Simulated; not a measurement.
# GeH3S (doublet): wave-function methods side by side at distance Ge1–S2 = 3.016 Å, cc-pVDZ, part 2 of 2

Gaussian basis; cc-pVDZ, core rule «outside noble gas», up to 19 orbitals frozen.

### Step 8. CCSDT(Q) on UHF

in.yaml reads:

```yaml
crystal:
  periodic: [false, false, false]
  atoms:
    - {symbol: Ge, position_ang: [0.046081, 0.028012, 0.916947]}
    - {symbol: S, position_ang: [-0.066105, -0.097753, -2.094341]}
    - {symbol: H, position_ang: [-0.834680, 1.200909, 1.418291]}
    - {symbol: H, position_ang: [-0.527330, -1.328054, 1.386856]}
    - {symbol: H, position_ang: [0.144019, 1.218139, -2.261450]}
basis:
  gaussian: {orbitals: cc-pVDZ}
magnetization: {spin_polarized: true, initial_magnetization: 1}
correlation: {method: ccsdt_q, electrons: outside_noble_gas}
```

The run is started by

```console
$ dft run in.yaml --threads 1 --pin off --events-out ev --progress --plain --max-ram 2393MiB
```

Standard output:

```text
Functional definition: HF
  name "HF"
  cite "Fock, Z. Phys. 61, 126 (1930) doi:10.1007/BF01340294"
  parent pbe
  exchange = exact_x
  correlation = 0
1183 factors; integrals over basis functions are off by at most 2.0e-7 eV
mean field evaluation 1: about -67333.7175 eV, gradient 1.3e1 eV
mean field evaluation 2: about -67333.7361 eV, gradient 1.3e1 eV
mean field evaluation 4: about -67335.5609 eV, gradient 1.9e0 eV
mean field evaluation 8: about -67335.7646 eV, gradient 7.0e-1 eV
mean field evaluation 16: about -67335.8731 eV, gradient 7.5e-5 eV
mean field evaluation 32: about -67326.4425 eV, gradient 1.7e1 eV
mean field evaluation 64: about -67335.6420 eV, gradient 8.9e-2 eV
mean field evaluation 96: about -67331.0996 eV, gradient 1.1e1 eV
mean field evaluation 128: about -67334.9490 eV, gradient 6.0e-1 eV
mean field evaluation 160: about -67335.6026 eV, gradient 5.3e-1 eV
mean field evaluation 192: about -67334.1538 eV, gradient 8.3e-1 eV
mean field evaluation 224: about -67334.1526 eV, gradient 8.3e-1 eV
mean field evaluation 256: about -67333.1440 eV, gradient 7.0e0 eV
mean field evaluation 288: about -67333.9335 eV, gradient 1.9e-4 eV
mean field evaluation 320: about -67334.1249 eV, gradient 2.2e-1 eV
mean field evaluation 352: about -67334.9937 eV, gradient 4.2e-4 eV
mean field -67335.87309871 eV, -2474.5476944835 hartree, gradient 2.4e-6 eV, S^2 1.038126; 11 other end points of the search recorded, 0 dependent functions left out
determinant -67335.87309871 eV, -2474.5476944835 hartree, with singles and doubles -67342.67941589 eV, -2474.7978220265 hartree
determinant -67335.64211920 eV, -2474.5392061430 hartree, with singles and doubles -67342.59904321 eV, -2474.7948683848 hartree
determinant -67334.99368745 eV, -2474.5153767156 hartree, with singles and doubles -67341.63761137 eV, -2474.7595364166 hartree
determinant -67333.93346484 eV, -2474.4764142534 hartree, with singles and doubles -67340.45984834 eV, -2474.7162544232 hartree
determinant -67335.87309871 eV, -2474.5476944835 hartree, with singles and doubles -67342.69373187 eV, -2474.7983481289 hartree
determinant -67335.64211920 eV, -2474.5392061430 hartree, with singles and doubles -67342.62807672 eV, -2474.7959353468 hartree
determinant -67335.59568576 eV, -2474.5374997456 hartree, with singles and doubles -67342.66367994 eV, -2474.7972437411 hartree
determinant -67335.59568576 eV, -2474.5374997456 hartree, with singles and doubles -67342.67597940 eV, -2474.7976957377 hartree
19 core orbitals not correlated: weight in the atoms' cores, before any rotation towards them, 0.999 or more for the frozen orbitals, at most 0.000 for the correlated occupied ones
reference -67335.87309871 eV, -2474.5476944835 hartree; 7, 6 occupied and 34, 35 virtual orbitals, 1183 factors
second order -5.48467088 eV of doubles, -0.00000000 eV of singles
cycle   1  -6.30571273 eV  change   -8.2e-1 eV  update   9.2e-2
cycle   2  -6.78595667 eV  change   -4.8e-1 eV  update   4.9e-2
cycle   3  -6.92960961 eV  change   -1.4e-1 eV  update   3.9e-2
cycle   4  -6.99692041 eV  change   -6.7e-2 eV  update   3.0e-2
cycle   5  -7.05740298 eV  change   -6.0e-2 eV  update   2.2e-2
cycle   6  -7.09253269 eV  change   -3.5e-2 eV  update   1.3e-2
cycle   7  -7.10341212 eV  change   -1.1e-2 eV  update   7.1e-3
cycle   8  -7.10990484 eV  change   -6.5e-3 eV  update   4.5e-3
cycle   9  -7.11262933 eV  change   -2.7e-3 eV  update   2.6e-3
cycle  10  -7.11120118 eV  change    1.4e-3 eV  update   1.6e-3
cycle  11  -7.11171686 eV  change   -5.2e-4 eV  update   1.1e-3
cycle  12  -7.11277833 eV  change   -1.1e-3 eV  update   7.3e-4
cycle  13  -7.11280595 eV  change   -2.8e-5 eV  update   4.6e-4
cycle  14  -7.11288456 eV  change   -7.9e-5 eV  update   2.6e-4
cycle  15  -7.11292194 eV  change   -3.7e-5 eV  update   1.8e-4
cycle  16  -7.11288924 eV  change    3.3e-5 eV  update   1.4e-4
cycle  17  -7.11303382 eV  change   -1.4e-4 eV  update   9.7e-5
cycle  18  -7.11314843 eV  change   -1.1e-4 eV  update   7.0e-5
cycle  19  -7.11321683 eV  change   -6.8e-5 eV  update   5.2e-5
cycle  20  -7.11322188 eV  change   -5.0e-6 eV  update   3.9e-5
cycle  21  -7.11317015 eV  change    5.2e-5 eV  update   2.7e-5
cycle  22  -7.11312373 eV  change    4.6e-5 eV  update   1.8e-5
cycle  23  -7.11311442 eV  change    9.3e-6 eV  update   1.0e-5
cycle  24  -7.11311558 eV  change   -1.2e-6 eV  update   7.3e-6
cycle  25  -7.11312268 eV  change   -7.1e-6 eV  update   5.6e-6
cycle  26  -7.11312921 eV  change   -6.5e-6 eV  update   4.0e-6
cycle  27  -7.11313149 eV  change   -2.3e-6 eV  update   2.8e-6
cycle  28  -7.11313233 eV  change   -8.5e-7 eV  update   1.9e-6
cycle  29  -7.11313268 eV  change   -3.4e-7 eV  update   1.4e-6
cycle  30  -7.11313372 eV  change   -1.0e-6 eV  update   1.0e-6
cycle  31  -7.11313468 eV  change   -9.5e-7 eV  update   6.9e-7
perturbative correction -0.02566955 eV, -0.0009433386 hartree
Total energy: -67343.01190294 eV, -2474.8100407001 hartree
```

It took 3 min on 1 thread of Arm Neoverse V1, shared host; peak memory 0.63 GiB.

From the report: ⟨S²⟩ of the determinant 1.038 (pure doublet: 0.75); correlation -7.1388 eV; T1 0.064; largest double amplitude 0.15.

### Step 9. CASSCF and MRCISD+Q, 3 electrons in 3 orbitals

in.yaml: that of step 8 with these lines changed.

```diff
@@ -10,3 +10,3 @@
   gaussian: {orbitals: cc-pVDZ}
-magnetization: {spin_polarized: true, initial_magnetization: 1}
-correlation: {method: ccsdt_q, electrons: outside_noble_gas}
+magnetization: {spin_polarized: false, initial_magnetization: 1}
+correlation: {method: fic_mrcisd_q, electrons: outside_noble_gas, active_space: {window: {electrons: 3, orbitals: 3}}}
```

Launched as before.

Standard output:

```text
Functional definition: HF
  name "HF"
  cite "Fock, Z. Phys. 61, 126 (1930) doi:10.1007/BF01340294"
  parent pbe
  exchange = exact_x
  correlation = 0
651 factors; integrals over basis functions are off by at most 9.9e-4 eV
mean field evaluation 1: about -67333.6867 eV, gradient 1.8e1 eV
mean field evaluation 2: about -67333.6891 eV, gradient 1.8e1 eV
mean field evaluation 4: about -67335.3393 eV, gradient 2.9e0 eV
mean field evaluation 8: about -67335.5665 eV, gradient 1.5e-1 eV
mean field evaluation 16: about -67334.7496 eV, gradient 4.2e0 eV
mean field evaluation 32: about -67335.3027 eV, gradient 8.7e-2 eV
mean field -67335.56707150 eV, -2474.5364481908 hartree, gradient 8.9e-6 eV, S^2 0.750000; 3 other end points of the search recorded, 0 dependent functions left out
reference -67335.56707150 eV, -2474.5364481908 hartree; 26, 25 occupied and 34, 35 virtual orbitals, 651 factors
state -67336.29235324 eV, -2474.5631018034 hartree
contracted CI cycle   1: correlation 0.00000000 eV, 0.0000000000 hartree, residual 1.90e1 eV
contracted CI cycle   2: correlation -5.78344725 eV, -0.2125377662 hartree, residual 2.74e0 eV
contracted CI cycle   3: correlation -5.93137102 eV, -0.2179738647 hartree, residual 6.34e-1 eV
contracted CI cycle   4: correlation -5.93938557 eV, -0.2182683937 hartree, residual 1.68e-1 eV
contracted CI cycle   5: correlation -5.94004147 eV, -0.2182924977 hartree, residual 5.85e-2 eV
contracted CI cycle   6: correlation -5.94013151 eV, -0.2182958067 hartree, residual 2.34e-2 eV
contracted CI cycle   7: correlation -5.94014658 eV, -0.2182963603 hartree, residual 9.35e-3 eV
contracted CI cycle   8: correlation -5.94014895 eV, -0.2182964476 hartree, residual 3.57e-3 eV
contracted CI cycle   9: correlation -5.94014927 eV, -0.2182964594 hartree, residual 1.30e-3 eV
contracted CI cycle  10: correlation -5.94014932 eV, -0.2182964610 hartree, residual 4.90e-4 eV
state -67336.29235324 eV, -2474.5631018034 hartree; corrected -67342.91026402 eV, -2474.8063055389 hartree
Total energy: -67342.91026402 eV, -2474.8063055389 hartree
```

Run time: 4.4 s. Hardware: 1 thread of Arm Neoverse V1, shared host.

From the report: 9 determinants; active occupations 1.88, 1.01, 0.12.

### Step 10. CASSCF and NEVPT2, 3 electrons in 3 orbitals

in.yaml: that of step 9 with these lines changed.

```diff
@@ -11,2 +11,2 @@
 magnetization: {spin_polarized: false, initial_magnetization: 1}
-correlation: {method: fic_mrcisd_q, electrons: outside_noble_gas, active_space: {window: {electrons: 3, orbitals: 3}}}
+correlation: {method: sc_nevpt2, electrons: outside_noble_gas, active_space: {window: {electrons: 3, orbitals: 3}}}
```

The command is unchanged.

Standard output:

```text
Functional definition: HF
  name "HF"
  cite "Fock, Z. Phys. 61, 126 (1930) doi:10.1007/BF01340294"
  parent pbe
  exchange = exact_x
  correlation = 0
651 factors; integrals over basis functions are off by at most 9.9e-4 eV
mean field evaluation 1: about -67333.6867 eV, gradient 1.8e1 eV
mean field evaluation 2: about -67333.6891 eV, gradient 1.8e1 eV
mean field evaluation 4: about -67335.3393 eV, gradient 2.9e0 eV
mean field evaluation 8: about -67335.5665 eV, gradient 1.5e-1 eV
mean field evaluation 16: about -67334.7496 eV, gradient 4.2e0 eV
mean field evaluation 32: about -67335.3027 eV, gradient 8.7e-2 eV
mean field -67335.56707150 eV, -2474.5364481908 hartree, gradient 8.9e-6 eV, S^2 0.750000; 3 other end points of the search recorded, 0 dependent functions left out
reference -67335.56707150 eV, -2474.5364481908 hartree; 26, 25 occupied and 34, 35 virtual orbitals, 651 factors
state -67336.29235324 eV, -2474.5631018034 hartree
state -67336.29235324 eV, -2474.5631018034 hartree; corrected -67341.74426434 eV, -2474.7634558408 hartree
Total energy: -67341.74426434 eV, -2474.7634558408 hartree
```

Run time: 4.1 s. Hardware: 1 thread of Arm Neoverse V1, shared host.

From the report: 9 determinants; active occupations 1.88, 1.01, 0.12.

### Step 11. Misses and costs

The yardstick is RCCSDT(Q), where the cluster series has nearly closed. Rows without a time come out of other runs: HF, MP2 and CCSD of CCSD(T), CCSDT of CCSDT(Q), CASSCF and MRCISD of the multireference runs.

Differences are taken before rounding.

```tsv
method	energy from the lowest RHF (kcal/mol)	from RCCSDT(Q) (kcal/mol)	time
RHF	0.00	+171.63	
UHF	-7.05	+164.58	
RMP2	-138.66	+32.97	
UMP2	-133.53	+38.10	
CISD	-147.73	+23.90	7.5 s
RCCSD	-164.16	+7.47	
UCCSD	-164.34	+7.29	
RCCSD(T)	-169.92	+1.72	17 s
UCCSD(T)	-169.26	+2.37	23 s
BCCD(T)	-169.79	+1.84	18 s
RCCSDT	-171.06	+0.57	
UCCSDT	-171.09	+0.54	
RCCSDT(Q)	-171.63	0	2.7 min
UCCSDT(Q)	-171.68	-0.05	3 min
CASSCF pair	-16.73	+154.91	
NEVPT2 pair	-142.45	+29.18	4.1 s
MRCISD pair	-153.71	+17.92	
MRCISD+Q pair	-169.34	+2.29	4.4 s
```

Among the levels timed on like hardware and quicker than the yardstick, those that no quicker one beats, quickest first: NEVPT2 pair (4.1 s, +29.18 kcal/mol); MRCISD+Q pair (4.4 s, +2.29 kcal/mol); RCCSD(T) (17 s, +1.72 kcal/mol).

### Step 12. Results

What follows sums up all 2 parts.

| quantity | value |
| --- | --- |
| RCCSDT(Q) below the RHF energy | -7.4427 eV |
| RMP2 from RCCSDT(Q) | +32.97 kcal/mol |
| UMP2 from RCCSDT(Q) | +38.10 kcal/mol |
| RCCSD from RCCSDT(Q) | +7.47 kcal/mol |
| RCCSD(T) from RCCSDT(Q) | +1.72 kcal/mol |
| UCCSD(T) from RCCSDT(Q) | +2.37 kcal/mol |
| UCCSDT(Q) from RCCSDT(Q) | -0.05 kcal/mol |
| NEVPT2 pair from RCCSDT(Q) | +29.18 kcal/mol |
| MRCISD+Q pair from RCCSDT(Q) | +2.29 kcal/mol |
| levels within 1 kcal/mol (43 meV) | RCCSDT, UCCSDT, UCCSDT(Q) |
| T1 diagnostic | 0.034 |

**Reading.** RCCSD(T) misses by +1.72 kcal/mol, 1.0 % of the correlation energy. CCSD(T) misses by +1.72 kcal/mol on the restricted determinant and by +2.37 kcal/mol on the unrestricted one; the two need not hold the same state or core. Of the multireference levels listed MRCISD+Q pair comes nearest in total energy (+2.29 kcal/mol), which doesn't show that its space is the better one. These misses are within one basis, not against nature; the frozen cores of restricted and unrestricted runs differ, which can shift their rows.

RCCSD(T) reaches 1.72 kcal/mol from the reference in 17 s, where RCCSDT(Q) took 2.7 min; the quickest level in the cost chart, NEVPT2 pair, takes 4.1 s and misses by 29.18 kcal/mol.
